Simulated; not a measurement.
# Al₂Cl₂F₄: a spread of methods and bases

Aim: run Al₂Cl₂F₄ under a spread of inputs, and see what each costs and gives.

The runs use an electronic-structure code, Gaussian basis; the settings change from run to run.

## 1. The relaxed structure

An earlier PBE0-D4 in a triple-zeta def2 set relaxation fixed the geometry.

SMILES `[F][Al-]1([F])[Cl+][Al-]([F])([F])[Cl+]1`, 8 atoms, charge 0, spin multiplicity 1.

Atoms are counted from 1 here; the program's logs count them from 0.

Bond lengths: F1–Al2 1.633 Å, Al2–F3 1.633 Å, Al2–Cl4 2.252 Å, Al2–Cl8 2.252 Å, Cl4–Al5 2.252 Å, Al5–F6 1.633 Å, Al5–F7 1.633 Å, Al5–Cl8 2.252 Å. Angles: F1–Al2–F3 122.3°, F1–Al2–Cl4 109.5°, F1–Al2–Cl8 109.5°, F3–Al2–Cl4 109.5°, F3–Al2–Cl8 109.5°, Cl4–Al2–Cl8 92.5°, Al2–Cl4–Al5 87.5°, Cl4–Al5–F6 109.5°, Cl4–Al5–F7 109.5°, Cl4–Al5–Cl8 92.5°, F6–Al5–F7 122.3°, F6–Al5–Cl8 109.5°, F7–Al5–Cl8 109.5°, Al2–Cl8–Al5 87.5°.

## 2. BHLYP/def2-SVPD

This run has D3(BJ) dispersion, the search for lower states set to light.

in.yaml

```yaml
crystal:
  periodic: [false, false, false]
  atoms:
    - {symbol: F, position_ang: [1.817368, -0.746723, 1.919489]}
    - {symbol: Al, position_ang: [0.860599, -1.122074, 0.650523]}
    - {symbol: F, position_ang: [0.774491, -2.633879, 0.039288]}
    - {symbol: Cl, position_ang: [1.219880, 0.344030, -1.020390]}
    - {symbol: Al, position_ang: [-0.860589, 1.122105, -0.650505]}
    - {symbol: F, position_ang: [-0.775936, 2.634597, -0.040777]}
    - {symbol: F, position_ang: [-1.816664, 0.744618, -1.919361]}
    - {symbol: Cl, position_ang: [-1.219150, -0.342684, 1.021732]}
basis:
  gaussian: {orbitals: def2-SVPD}
hamiltonian: {xc: {name: BHLYP}, dispersion: d3bj}
scf: {lower_state_search: light}
output: {forces: true}
```

Command:

```console
$ dft run in.yaml --threads 4 --pin off --events-out ev --progress --plain --max-ram 11315MiB
```

What it wrote, cut to the lines that bear on the results:

```text
Functional definition: BHLYP
  name "BHLYP"
  cite "Becke, J. Chem. Phys. 98, 1372 (1993) doi:10.1063/1.464304"
  cite "Becke, Phys. Rev. A 38, 3098 (1988) doi:10.1103/PhysRevA.38.3098"
  cite "Lee, Yang & Parr, Phys. Rev. B 37, 785 (1988) doi:10.1103/PhysRevB.37.785"
[...]
1798 factors; integrals over basis functions are off by at most 3.0e-4 eV
[...]
mean field -49096.83975847 eV, -1804.2755820904 hartree, gradient 1.4e-5 eV, S^2 0.000000; 0 other end points of the search recorded, 0 dependent functions left out
[...]
reference -49096.83998614 eV, -1804.2755904571 hartree; 48, 48 occupied and 146, 146 virtual orbitals, 1798 factors
Total energy: -49097.28125940 eV, -1804.2918069503 hartree
Atom 0 at     1.817368    -0.746723     1.919489 Å, force     0.257387     0.114444     0.345896 eV/Å
Atom 1 at     0.860599    -1.122074     0.650523 Å, force    -0.071580     0.093537    -0.053848 eV/Å
Atom 2 at     0.774491    -2.633879     0.039288 Å, force    -0.031786    -0.408831    -0.175435 eV/Å
Atom 3 at     1.219880     0.344030    -1.020390 Å, force     0.054537     0.015355    -0.045807 eV/Å
Atom 4 at    -0.860589     1.122105    -0.650505 Å, force     0.071765    -0.093238     0.054408 eV/Å
Atom 5 at    -0.775936     2.634597    -0.040777 Å, force     0.031393     0.409121     0.175056 eV/Å
Atom 6 at    -1.816664     0.744618    -1.919361 Å, force    -0.257204    -0.114930    -0.345847 eV/Å
Atom 7 at    -1.219150    -0.342684     1.021732 Å, force    -0.054512    -0.015458     0.045576 eV/Å
Dipole moment:     0.000209     0.000419     0.000375 e Å
```

Wall time 5.5 s (4 threads of Arm Neoverse V1, shared host); peak memory 0.7 GiB.

Largest force 0.446 eV/Å, dipole 0.00 D.

## 3. BCCD(T)/6-31G

Set apart from the defaults: atoms shaken by 0.15 Å, correlated electrons set to all.

in.yaml

```yaml
crystal:
  periodic: [false, false, false]
  atoms:
    - {symbol: F, position_ang: [1.807990, -0.931469, 1.799861]}
    - {symbol: Al, position_ang: [0.967753, -0.967922, 0.444045]}
    - {symbol: F, position_ang: [0.702348, -2.512472, 0.080634]}
    - {symbol: Cl, position_ang: [1.469241, 0.284211, -0.978879]}
    - {symbol: Al, position_ang: [-0.704828, 1.063940, -0.918040]}
    - {symbol: F, position_ang: [-0.753826, 2.496684, 0.218226]}
    - {symbol: F, position_ang: [-1.841597, 0.531549, -1.888823]}
    - {symbol: Cl, position_ang: [-1.264517, -0.562664, 1.096293]}
basis:
  gaussian: {orbitals: 6-31G}
hamiltonian: {xc: {name: HF}}
correlation: {method: bccd_t, electrons: all}
```

Same command.

What it wrote, cut to the lines that bear on the results:

```text
Functional definition: HF
  name "HF"
  cite "Fock, Z. Phys. 61, 126 (1930) doi:10.1007/BF01340294"
  parent pbe
[...]
872 factors; integrals over basis functions are off by at most 1.1e-4 eV
[...]
mean field -48999.22300134 eV, -1800.6882324331 hartree, gradient 4.3e-6 eV, S^2 0.000000; 0 other end points of the search recorded, 0 dependent functions left out
reference -48999.22300134 eV, -1800.6882324331 hartree; 48, 48 occupied and 40, 40 virtual orbitals, 872 factors
second order -18.16915118 eV of doubles, -0.00000000 eV of singles
cycle   1  -17.56706519 eV  change    6.0e-1 eV  update   1.4e-1
[...]
cycle   9  -18.19341727 eV  change    3.8e-5 eV  update   4.9e-5
perturbative correction -0.40741456 eV, -0.0149722088 hartree
Total energy: -49017.82383316 eV, -1801.3718003944 hartree
```

It took 19 s on 4 threads of Arm Neoverse V1, shared host; peak memory 0.89 GiB.

## 4. PBE0/cc-pVTZ

Set apart from the defaults: multiplicity 3, D3(BJ) with three-body dispersion.

in.yaml

```yaml
crystal:
  periodic: [false, false, false]
  atoms:
    - {symbol: F, position_ang: [1.817368, -0.746723, 1.919489]}
    - {symbol: Al, position_ang: [0.860599, -1.122074, 0.650523]}
    - {symbol: F, position_ang: [0.774491, -2.633879, 0.039288]}
    - {symbol: Cl, position_ang: [1.219880, 0.344030, -1.020390]}
    - {symbol: Al, position_ang: [-0.860589, 1.122105, -0.650505]}
    - {symbol: F, position_ang: [-0.775936, 2.634597, -0.040777]}
    - {symbol: F, position_ang: [-1.816664, 0.744618, -1.919361]}
    - {symbol: Cl, position_ang: [-1.219150, -0.342684, 1.021732]}
basis:
  gaussian: {orbitals: cc-pVTZ}
magnetization: {spin_polarized: true, initial_magnetization: 2}
hamiltonian: {xc: {name: PBE0}, dispersion: d3bjatm}
output: {forces: true}
```

Launched as before.

What it wrote, cut to the lines that bear on the results:

```text
Functional definition: PBE0
  name "PBE0"
  cite "Adamo & Barone, J. Chem. Phys. 110, 6158 (1999) doi:10.1063/1.478522"
  cite "Perdew, Burke & Ernzerhof, Phys. Rev. Lett. 77, 3865 (1996) doi:10.1103/PhysRevLett.77.3865"
  parent pbe
[...]
1752 factors; their error is unknown
[...]
mean field -49092.44181057 eV, -1804.1139604863 hartree, gradient 2.4e-6 eV, S^2 2.004699; 7 other end points of the search recorded, 0 dependent functions left out
[...]
reference -49092.44185639 eV, -1804.1139621701 hartree; 49, 47 occupied and 207, 209 virtual orbitals, 1752 factors
Total energy: -49092.67697164 eV, -1804.1226024961 hartree
Atom 0 at     1.817368    -0.746723     1.919489 Å, force     0.597174     0.502270     0.882073 eV/Å
Atom 1 at     0.860599    -1.122074     0.650523 Å, force     0.968681    -1.263706     0.732023 eV/Å
Atom 2 at     0.774491    -2.633879     0.039288 Å, force    -0.225798    -0.987257    -0.601755 eV/Å
Atom 3 at     1.219880     0.344030    -1.020390 Å, force     1.315308     0.371118    -1.099999 eV/Å
Atom 4 at    -0.860589     1.122105    -0.650505 Å, force    -0.969032     1.262947    -0.732804 eV/Å
Atom 5 at    -0.775936     2.634597    -0.040777 Å, force     0.224841     0.987794     0.600649 eV/Å
Atom 6 at    -1.816664     0.744618    -1.919361 Å, force    -0.596677    -0.503761    -0.882124 eV/Å
Atom 7 at    -1.219150    -0.342684     1.021732 Å, force    -1.314497    -0.369405     1.101936 eV/Å
Dipole moment:     0.000208     0.000395     0.000402 e Å
```

Run time: 71 s. Hardware: 4 threads of Arm Neoverse V1, shared host; peak memory 2 GiB.

Largest force 1.755 eV/Å, dipole 0.00 D, ⟨S²⟩ 2.005.

## 5. RPBE/cc-pVDZ

This run has multiplicity 3, D3(BJ) with three-body dispersion.

in.yaml, as its differences from that of step 4:

```diff
@@ -12,5 +12,5 @@
 basis:
-  gaussian: {orbitals: cc-pVTZ}
+  gaussian: {orbitals: cc-pVDZ}
 magnetization: {spin_polarized: true, initial_magnetization: 2}
-hamiltonian: {xc: {name: PBE0}, dispersion: d3bjatm}
+hamiltonian: {xc: {name: RPBE}, dispersion: d3bjatm}
 output: {forces: true}
```

Launched as before.

What it wrote, cut to the lines that bear on the results:

```text
Functional definition: RPBE
  name "RPBE"
  cite "Hammer, Hansen & Nørskov, Phys. Rev. B 59, 7413 (1999) doi:10.1103/PhysRevB.59.7413"
  cite "Perdew, Burke & Ernzerhof, Phys. Rev. Lett. 77, 3865 (1996) doi:10.1103/PhysRevLett.77.3865"
[...]
1578 factors; their error is unknown
[...]
mean field -49106.04723622 eV, -1804.6139506568 hartree, gradient 3.1e-6 eV, S^2 2.001362; 10 other end points of the search recorded, 0 dependent functions left out
[...]
reference -49106.04729278 eV, -1804.6139527354 hartree; 49, 47 occupied and 79, 81 virtual orbitals, 1578 factors
Total energy: -49107.92554598 eV, -1804.6829772672 hartree
Atom 0 at     1.817368    -0.746723     1.919489 Å, force     1.974385     1.038225     2.707285 eV/Å
Atom 1 at     0.860599    -1.122074     0.650523 Å, force    -0.349788     0.457288    -0.263832 eV/Å
Atom 2 at     0.774491    -2.633879     0.039288 Å, force    -0.347108    -3.162339    -1.478007 eV/Å
Atom 3 at     1.219880     0.344030    -1.020390 Å, force     1.244675     0.351001    -1.041314 eV/Å
Atom 4 at    -0.860589     1.122105    -0.650505 Å, force     0.350556    -0.455729     0.265452 eV/Å
Atom 5 at    -0.775936     2.634597    -0.040777 Å, force     0.343884     3.164271     1.474804 eV/Å
Atom 6 at    -1.816664     0.744618    -1.919361 Å, force    -1.972666    -1.042922    -2.706815 eV/Å
Atom 7 at    -1.219150    -0.342684     1.021732 Å, force    -1.243939    -0.349794     1.042426 eV/Å
Dipole moment:     0.000156     0.000280     0.000280 e Å
```

Run time: 20 s. Hardware: 4 threads of Arm Neoverse V1, shared host; peak memory 0.43 GiB.

Largest force 3.508 eV/Å, dipole 0.00 D, ⟨S²⟩ 2.001.

## 6. PBE0/aug-cc-pVDZ

Set apart from the defaults: charge -1, multiplicity 2, restricted open-shell orbitals, high accuracy.

in.yaml, as its differences from that of step 5:

```diff
@@ -12,5 +12,6 @@
 basis:
-  gaussian: {orbitals: cc-pVDZ}
-magnetization: {spin_polarized: true, initial_magnetization: 2}
-hamiltonian: {xc: {name: RPBE}, dispersion: d3bjatm}
-output: {forces: true}
+  gaussian: {orbitals: aug-cc-pVDZ}
+total_charge: -1
+magnetization: {spin_polarized: false, initial_magnetization: 1}
+hamiltonian: {xc: {name: PBE0}}
+accuracy: high
```

The command is unchanged.

What it wrote, cut to the lines that bear on the results:

```text
Functional definition: PBE0
  name "PBE0"
  cite "Adamo & Barone, J. Chem. Phys. 110, 6158 (1999) doi:10.1063/1.478522"
  cite "Perdew, Burke & Ernzerhof, Phys. Rev. Lett. 77, 3865 (1996) doi:10.1103/PhysRevLett.77.3865"
  parent pbe
[...]
4021 factors; integrals over basis functions are off by at most 3.1e-9 eV
[...]
mean field -49096.61588048 eV, -1804.2673547262 hartree, gradient 5.5e-8 eV, S^2 0.750000; 12 other end points of the search recorded, 0 dependent functions left out
reference -49096.61588387 eV, -1804.2673548506 hartree; 49, 48 occupied and 151, 152 virtual orbitals, 4021 factors
Total energy: -49096.61588387 eV, -1804.2673548506 hartree
```

It took 96 s on 4 threads of Arm Neoverse V1, shared host; peak memory 1.9 GiB.

## 7. B97M-V/cc-pVTZ-DK

Set apart from the defaults: finite nuclei.

in.yaml, as its differences from that of step 6:

```diff
@@ -12,6 +12,4 @@
 basis:
-  gaussian: {orbitals: aug-cc-pVDZ}
-total_charge: -1
-magnetization: {spin_polarized: false, initial_magnetization: 1}
-hamiltonian: {xc: {name: PBE0}}
-accuracy: high
+  gaussian: {orbitals: cc-pVTZ-DK, nuclear_model: gaussian}
+hamiltonian: {xc: {name: B97M-V}}
+output: {forces: true}
```

The command is unchanged.

What it wrote, cut to the lines that bear on the results:

```text
Functional definition: B97M-V
  name "B97M-V"
  cite "Mardirossian & Head-Gordon, J. Chem. Phys. 142, 074111 (2015) doi:10.1063/1.4907719"
  cite "Becke, J. Chem. Phys. 107, 8554 (1997) doi:10.1063/1.475007"
  cite "Vydrov & Van Voorhis, J. Chem. Phys. 133, 244103 (2010) doi:10.1063/1.3521275"
  # Of w^i u^j: cxij and so on, Table III.
[...]
  gx(w, u) = cx00 + cx01*u + cx02*u^2 + (cx10 + cx11*u)*w
  gss(w, u) = css00 + css02*u^2 + css10*w + (css32*w^3 + css42*w^4)*u^2
  gos(w, u) = cos00 + cos01*u + cos03*u^3 + cos10*w + cos32*w^3*u^2
[...]
      + integral(e_c_pw_mod_opposite_spin*gos(b97_w_opposite, b97_u_opposite)) + vv10(b, c)
1680 factors; their error is unknown
[...]
mean field -49221.89453463 eV, -1808.8712603492 hartree, gradient 3.1e-5 eV, S^2 0.000000; 0 other end points of the search recorded, 0 dependent functions left out
[...]
reference -49221.89462140 eV, -1808.8712635379 hartree; 48, 48 occupied and 208, 208 virtual orbitals, 1680 factors
Total energy: -49221.89462140 eV, -1808.8712635379 hartree
Relativity: scalar
Atom 0 at     1.817368    -0.746723     1.919489 Å, force     0.065930     0.023289     0.086570 eV/Å
Atom 1 at     0.860599    -1.122074     0.650523 Å, force    -0.031312     0.040885    -0.023468 eV/Å
Atom 2 at     0.774491    -2.633879     0.039288 Å, force    -0.004237    -0.103746    -0.039937 eV/Å
Atom 3 at     1.219880     0.344030    -1.020390 Å, force     0.003378     0.000916    -0.003018 eV/Å
Atom 4 at    -0.860589     1.122105    -0.650505 Å, force     0.031404    -0.040767     0.023841 eV/Å
Atom 5 at    -0.775936     2.634597    -0.040777 Å, force     0.004158     0.103838     0.039868 eV/Å
Atom 6 at    -1.816664     0.744618    -1.919361 Å, force    -0.065925    -0.023323    -0.086580 eV/Å
Atom 7 at    -1.219150    -0.342684     1.021732 Å, force    -0.003397    -0.001093     0.002724 eV/Å
Dipole moment:     0.000192     0.000386     0.000345 e Å
```

Wall time 15 s (4 threads of Arm Neoverse V1, shared host); peak memory 0.55 GiB.

Largest force 0.111 eV/Å, dipole 0.00 D.

## 8. B3LYP/x2c-TZVPPall

Options: atoms shaken by 0.08 Å, finite nuclei, high accuracy, the search for lower states set to full.

in.yaml

```yaml
crystal:
  periodic: [false, false, false]
  atoms:
    - {symbol: F, position_ang: [1.731057, -0.752618, 1.816644]}
    - {symbol: Al, position_ang: [0.891383, -1.088535, 0.743023]}
    - {symbol: F, position_ang: [0.789325, -2.614028, -0.003338]}
    - {symbol: Cl, position_ang: [1.145434, 0.352130, -0.869142]}
    - {symbol: Al, position_ang: [-0.812274, 1.179189, -0.648880]}
    - {symbol: F, position_ang: [-0.699245, 2.657506, -0.021895]}
    - {symbol: F, position_ang: [-1.835215, 0.838793, -2.005445]}
    - {symbol: Cl, position_ang: [-1.220903, -0.243444, 1.052409]}
basis:
  gaussian: {orbitals: x2c-TZVPPall, nuclear_model: gaussian}
hamiltonian: {xc: {name: B3LYP}}
accuracy: high
scf: {lower_state_search: full}
output: {forces: true}
```

Same command.

What it wrote, cut to the lines that bear on the results:

```text
Functional definition: B3LYP
  name "B3LYP"
  cite "Stephens, Devlin, Chabalowski & Frisch, J. Phys. Chem. 98, 11623 (1994) doi:10.1021/j100096a001"
  cite "Becke, Phys. Rev. A 38, 3098 (1988) doi:10.1103/PhysRevA.38.3098"
  cite "Lee, Yang & Parr, Phys. Rev. B 37, 785 (1988) doi:10.1103/PhysRevB.37.785"
  cite "Vosko, Wilk & Nusair, Can. J. Phys. 58, 1200 (1980) doi:10.1139/p80-159"
[...]
4781 factors; integrals over basis functions are off by at most 2.8e-8 eV
[...]
mean field -49237.37601874 eV, -1809.4401943964 hartree, gradient 6.4e-8 eV, S^2 0.000000; 0 other end points of the search recorded, 0 dependent functions left out
[...]
reference -49237.37606743 eV, -1809.4401961860 hartree; 48, 48 occupied and 244, 244 virtual orbitals, 4781 factors
Total energy: -49237.37606743 eV, -1809.4401961860 hartree
Relativity: scalar
Atom 0 at     1.731057    -0.752618     1.816644 Å, force     8.453498     3.158797    10.890722 eV/Å
Atom 1 at     0.891383    -1.088535     0.743023 Å, force    -8.865473    -4.988109   -10.858059 eV/Å
Atom 2 at     0.789325    -2.614028    -0.003338 Å, force     0.104614     1.267918     0.796622 eV/Å
Atom 3 at     1.145434     0.352130    -0.869142 Å, force     1.635656     0.300940    -1.364420 eV/Å
Atom 4 at    -0.812274     1.179189    -0.648880 Å, force    -2.388379    -0.869711    -1.677977 eV/Å
Atom 5 at    -0.699245     2.657506    -0.021895 Å, force    -0.002213     0.972638     0.261909 eV/Å
Atom 6 at    -1.835215     0.838793    -2.005445 Å, force     1.314942     0.436900     1.697265 eV/Å
Atom 7 at    -1.220903    -0.243444     1.052409 Å, force    -0.252645    -0.279373     0.253939 eV/Å
Dipole moment:     0.270032     0.019109     0.250567 e Å
```

It took 31 s on 4 threads of Arm Neoverse V1, shared host; peak memory 2.5 GiB.

Largest force 14.879 eV/Å, dipole 1.77 D.

## 9. PBEsol/x2c-TZVPPall

Set apart from the defaults: atoms shaken by 0.03 Å, finite nuclei, D3(BJ) dispersion, high accuracy.

in.yaml

```yaml
crystal:
  periodic: [false, false, false]
  atoms:
    - {symbol: F, position_ang: [1.768410, -0.755373, 1.899524]}
    - {symbol: Al, position_ang: [0.898965, -1.155419, 0.645673]}
    - {symbol: F, position_ang: [0.762569, -2.611946, 0.048458]}
    - {symbol: Cl, position_ang: [1.186832, 0.350909, -1.011160]}
    - {symbol: Al, position_ang: [-0.853191, 1.143947, -0.662822]}
    - {symbol: F, position_ang: [-0.786385, 2.611588, -0.002994]}
    - {symbol: F, position_ang: [-1.814877, 0.761966, -1.889542]}
    - {symbol: Cl, position_ang: [-1.143540, -0.368485, 1.037739]}
basis:
  gaussian: {orbitals: x2c-TZVPPall, nuclear_model: gaussian}
hamiltonian: {xc: {name: PBEsol}, dispersion: d3bj}
accuracy: high
output: {forces: true}
```

Launched as before.

What it wrote, cut to the lines that bear on the results:

```text
Functional definition: PBEsol
  name "PBEsol"
  cite "Perdew et al., Phys. Rev. Lett. 100, 136406 (2008) doi:10.1103/PhysRevLett.100.136406"
  cite "Perdew, Burke & Ernzerhof, Phys. Rev. Lett. 77, 3865 (1996) doi:10.1103/PhysRevLett.77.3865"
  parent pbesol
[...]
4779 factors; integrals over basis functions are off by at most 2.4e-8 eV
[...]
mean field -49113.44667503 eV, -1804.8858750175 hartree, gradient 7.1e-8 eV, S^2 0.000000; 0 other end points of the search recorded, 0 dependent functions left out
[...]
reference -49113.44668053 eV, -1804.8858752195 hartree; 48, 48 occupied and 244, 244 virtual orbitals, 4779 factors
Total energy: -49113.56564850 eV, -1804.8902472119 hartree
Relativity: scalar
Atom 0 at     1.768410    -0.755373     1.899524 Å, force     1.474798     0.498462     1.783301 eV/Å
Atom 1 at     0.898965    -1.155419     0.645673 Å, force    -1.277395     1.486938    -0.888680 eV/Å
Atom 2 at     0.762569    -2.611946     0.048458 Å, force    -0.022646    -2.053642    -0.859585 eV/Å
Atom 3 at     1.186832     0.350909    -1.011160 Å, force     0.534452    -0.001202    -0.314266 eV/Å
Atom 4 at    -0.853191     1.143947    -0.662822 Å, force     0.457630    -0.881862     0.916727 eV/Å
Atom 5 at    -0.786385     2.611588    -0.002994 Å, force     0.037755     0.991388     0.360318 eV/Å
Atom 6 at    -1.814877     0.761966    -1.889542 Å, force    -0.740309    -0.250779    -0.963642 eV/Å
Atom 7 at    -1.143540    -0.368485     1.037739 Å, force    -0.464284     0.210698    -0.034174 eV/Å
Dipole moment:     0.099616    -0.016097    -0.055809 e Å
```

Wall time 22 s (4 threads of Arm Neoverse V1, shared host); peak memory 2.1 GiB.

Largest force 2.367 eV/Å, dipole 0.55 D.

## 10. CCSD/6-31G*

This run has atoms shaken by 0.15 Å.

in.yaml

```yaml
crystal:
  periodic: [false, false, false]
  atoms:
    - {symbol: F, position_ang: [1.837838, -0.617147, 1.811279]}
    - {symbol: Al, position_ang: [0.777845, -1.193538, 0.886622]}
    - {symbol: F, position_ang: [0.691634, -2.748333, 0.232272]}
    - {symbol: Cl, position_ang: [0.982569, 0.445214, -1.171672]}
    - {symbol: Al, position_ang: [-0.748012, 1.064411, -0.899898]}
    - {symbol: F, position_ang: [-1.005086, 2.776220, -0.121015]}
    - {symbol: F, position_ang: [-1.938142, 0.742975, -1.665052]}
    - {symbol: Cl, position_ang: [-1.610536, -0.684567, 1.051880]}
basis:
  gaussian: {orbitals: "6-31G*"}
hamiltonian: {xc: {name: HF}}
correlation: {method: ccsd}
```

The command is unchanged.

What it wrote, cut to the lines that bear on the results:

```text
Functional definition: HF
  name "HF"
  cite "Fock, Z. Phys. 61, 126 (1930) doi:10.1007/BF01340294"
  parent pbe
[...]
1158 factors; integrals over basis functions are off by at most 5.9e-4 eV
[...]
mean field -49004.34778686 eV, -1800.8765648271 hartree, gradient 3.4e-6 eV, S^2 0.000000; 0 other end points of the search recorded, 0 dependent functions left out
24 core orbitals not correlated: weight in the atoms' cores, before any rotation towards them, 0.999 or more for the frozen orbitals, at most 0.001 for the correlated occupied ones
reference -49004.34778686 eV, -1800.8765648271 hartree; 24, 24 occupied and 88, 88 virtual orbitals, 1158 factors
second order -28.91135669 eV of doubles, -0.00000000 eV of singles
cycle   1  -28.91297756 eV  change   -1.6e-3 eV  update   1.3e-1
[...]
cycle   9  -29.63823686 eV  change    6.0e-6 eV  update   3.0e-5
Total energy: -49033.98602372 eV, -1801.9657499422 hartree
```

Wall time 8.5 s (4 threads of Arm Neoverse V1, shared host); peak memory 0.84 GiB.

T1 0.014.

## 11. All runs side by side

```
              level  charge  multiplicity  geometry  functions  energy (eV)   time
    BHLYP/def2-SVPD       0             1   relaxed        194   -49097.281  5.5 s
      BCCD(T)/6-31G       0             1    shaken         88   -49017.824   19 s
       PBE0/cc-pVTZ       0             3   relaxed        256   -49092.677   71 s
       RPBE/cc-pVDZ       0             3   relaxed        128   -49107.926   20 s
   PBE0/aug-cc-pVDZ      -1             2   relaxed        200   -49096.616   96 s
  B97M-V/cc-pVTZ-DK       0             1   relaxed        256   -49221.895   15 s
 B3LYP/x2c-TZVPPall       0             1    shaken        292   -49237.376   31 s
PBEsol/x2c-TZVPPall       0             1    shaken        292   -49113.566   22 s
        CCSD/6-31G*       0             1    shaken        136   -49033.986  8.5 s
```

## 12. Results

| quantity | value |
| --- | --- |
| runs | 9 |
| quickest | BHLYP/def2-SVPD, 5.5 s |
| slowest | PBE0/aug-cc-pVDZ, 96 s |
| spread of total energies, same state and geometry | 124.6 eV |
| dipole, same state and geometry | 0.00 to 0.00 D |

What this shows: PBE0/aug-cc-pVDZ took 17 times as long as BHLYP/def2-SVPD. The jobs differ in tasks and options as well as level. The totals spread over 125 eV; they can't be compared across methods or bases. Some of these runs are scalar-relativistic and others not, which shifts the totals of all-electron atoms past neon by several eV an atom and more; core potentials, where a basis has them, take the core out of the total altogether. At the PBE0-D4/def2-TZVP geometry and in the same state, the sound runs without point charges leave forces up to 0.45 eV/Å (BHLYP/def2-SVPD), against 14.9 eV/Å where the atoms were moved.
